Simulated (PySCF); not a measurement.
# 3-hydroxy-1-fluorobenzene: geometry, NMR shifts and spin-spin couplings

What NMR shifts and spin-spin couplings should 3-hydroxy-1-fluorobenzene (`Oc1cccc(F)c1`) show?

The runs use PySCF 2.14.0, with density-fitted response routines of our own; the level of theory stands in each step. All values are computed, except where a source is named. Atoms count from 0, in the outputs and in this text.

## 1. Starting geometry

13 atoms, charge 0, multiplicity 1; geometry from: MMFF94s.

Bonds of the start (Å): O0–C1 1.36, C1–C2 1.39, C2–C3 1.40, C3–C4 1.40, C4–C5 1.39, C5–F6 1.34, C5–C7 1.39, C7–C1 1.39, O0–H8 0.97, C2–H9 1.09, C3–H10 1.09, C4–H11 1.09, C7–H12 1.08.

## 2. Relaxing the molecule at PBE0-D3(BJ)/def2-SVP

The job: settings as JSON, then the geometry in Å.

```
{"job": {"xc": "PBE0", "basis": "def2-SVP", "d3": "d3bj", "grid": 1, "kind": "geom"}, "charge": 0, "multiplicity": 1}
O      2.281816    -0.948312    -0.395935
C      1.035218    -0.438565    -0.182234
C      0.853249     0.878505     0.237269
C     -0.440687     1.363052     0.445165
C     -1.538497     0.528602     0.232336
C     -1.333602    -0.782812    -0.186400
F     -2.390637    -1.580431    -0.389497
C     -0.052208    -1.276259    -0.396529
H      2.939327    -0.258169    -0.208984
H      1.699939     1.536992     0.406076
H     -0.593331     2.388435     0.772243
H     -2.550040     0.889415     0.389240
H      0.089453    -2.300453    -0.722751
```

On the command line:

```
> OMP_NUM_THREADS=1 python probes_run.py task.json out
```

One launch serves the whole session: the jobs run in the order shown.

**Question.** This job is followed by: GIAO PBE0/pcSseg-1 NMR shielding, non-relativistic, gas phase; B3LYP/pcJ-1 indirect spin-spin coupling, non-relativistic, gas phase. What will the session give for the following? point group; rotational constants (main isotopes); 13C shifts against TMS (PBE0/pcSseg-1); 1H shifts against TMS (PBE0/pcSseg-1); 17O shifts against H2O (PBE0/pcSseg-1); 19F shifts against CFCl3 (PBE0/pcSseg-1); largest coupling of the table (B3LYP/pcJ-1).

As calculated:

| quantity | value |
| --- | --- |
| point group | Cs |
| rotational constants (main isotopes) | 3.77, 1.80, 1.22 GHz |
| 13C shifts against TMS (PBE0/pcSseg-1) | 172.3, 163.8, 135.6, 111.8, 111.6, 106.9 ppm |
| 1H shifts against TMS (PBE0/pcSseg-1) | 7.21, 6.69, 6.66, 6.26, 3.95 ppm |
| 17O shifts against H2O (PBE0/pcSseg-1) | 127.5 ppm |
| 19F shifts against CFCl3 (PBE0/pcSseg-1) | -107.9 ppm |
| measured, and computed on the same scale | F6 δ -112.2, -107.9 ppm |
| largest coupling of the table (B3LYP/pcJ-1) | 1J(C,F) C5–F6, -314.8 Hz |

What this shows: Relaxing lowered the energy by 0.027 eV in 7 steps; the close pair that moved most is O0–C1, from 1.364 to 1.347 Å. No frequency check was run at this level, so the end point may be a saddle. At PBE0/pcSseg-1: Shielding is most anisotropic at C3 (span 233 ppm, paramagnetic term -206 ppm). The one measured 19F shift is missed by +4.3 ppm (computed less measured, unscaled). Vibration, temperature and solvent are missing from the calculation, and it holds one conformer, so part of the miss against the measured shifts is not the functional's. NICS(1)zz of -26 ppm above the planar ring from C1 marks a diatropic (aromatic) ring current. Of the pairs tabulated at B3LYP/pcJ-1, C5–F6 couples most strongly (-314.8 Hz; Fermi contact -306.3 Hz). The 5 measured couplings differ from the computed sizes by 15.6 Hz on average; vibrational averaging and surroundings are not included.

**Sources of the measured values.**

From G. Saielli, R. Bini, A. Bagno, Computational 19F NMR. 2. Organic compounds, RSC Adv. 2014, ESI (exp. from Berger-Braun-Kalinowski 1994 and Everett 1995): 19F shift of F6 against CFCl3 (phase not stated) -112.2 ppm.

Wall time of the runs with 13 atoms in the input: PBE0/pcSseg-1 NMR shielding, 17 s; B3LYP/pcJ-1 indirect spin-spin coupling, 32 s; PBE0-D3(BJ)/def2-SVP geometry optimisation, 45 s. They ran on one thread (processor not recorded). The times give a sense of scale, and aren't a controlled comparison.
